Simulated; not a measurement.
## SrFeO3 under changes of volume

One of the cells (11.226 Å³/atom); the others are scaled copies at fixed shape and fractional positions:

```
Sr Fe O
1.0
     3.82881    0.00000    0.00000
     0.00000    3.82881    0.00000
     0.00000    0.00000    3.82881
Sr Fe O
1 1 3
Cartesian
  0.0000 0.0000 0.0000
  1.9144 1.9144 1.9144
  1.9144 1.9144 0.0000
  1.9144 0.0000 1.9144
  0.0000 1.9144 1.9144
```

The cell is a database's computed one.

* Program: an electronic-structure code
* Functional: PBEsol
* Potentials or basis: all-electron LAPW, scalar-relativistic
* Cutoff: 450 eV (chosen from the basis error)
* Basis error allowed: 0.001 eV/atom
* k mesh: 7 × 7 × 7
* Occupations: fermi-dirac, width 0.05 eV
* Spin: collinear spin, ferromagnetic start
* Starting moments: [0.0, 3.0, 0.0, 0.0, 0.0] μB

```csv
volume (Å³/atom),energy over the lowest point (meV/atom),pressure (GPa),moment (μB per cell)
10.552,2.80,3.9,3.18
10.777,0.00,0.0,3.21
11.001,?,?,?
11.226,9.90,-6.2,3.34
11.450,20.12,-7.8,3.59
11.675,31.50,-9.6,3.75
11.899,46.14,-11.9,3.80
```

What does the run at 11.001 Å³/atom give?

Energy over the lowest point 2.59 meV/atom; pressure -3.5 GPa; moment 3.24 μB per cell.

Worked out: A Birch-Murnaghan fit of order 3 (a polynomial in V^(-2/3)) to the other rows has its minimum at 10.76 Å³/atom with B0 = V·E''(V) = 181 GPa (rough, since the energies scatter). It gives 2.94 meV/atom at 11.001 Å³/atom, against the run's 2.59, and -dE/dV = -3.5 GPa, against -3.5. A parabola through the other rows of the moment, of slope 0.423 μB per Å³/atom there, gives 3.31 μB, against the run's 3.24.

Energies are extrapolated to zero smearing.

Caveats: a cell with one magnetic atom can't hold antiferromagnetic order, which such compounds often take.

Run times: 7 timed runs behind this (PBEsol single point; inputs of 5 atoms) took 16 to 18 s of wall time each (median 17 s), on 4 threads of AMD EPYC 7R43 (Zen 3). Launch command: `dft run input.yaml --threads 4 --pin off --max-ram 14336MiB --backend cpu --events-out ev --progress --plain --runs-dir out`. The hosts were shared, so the times are rough. The program was a development build.
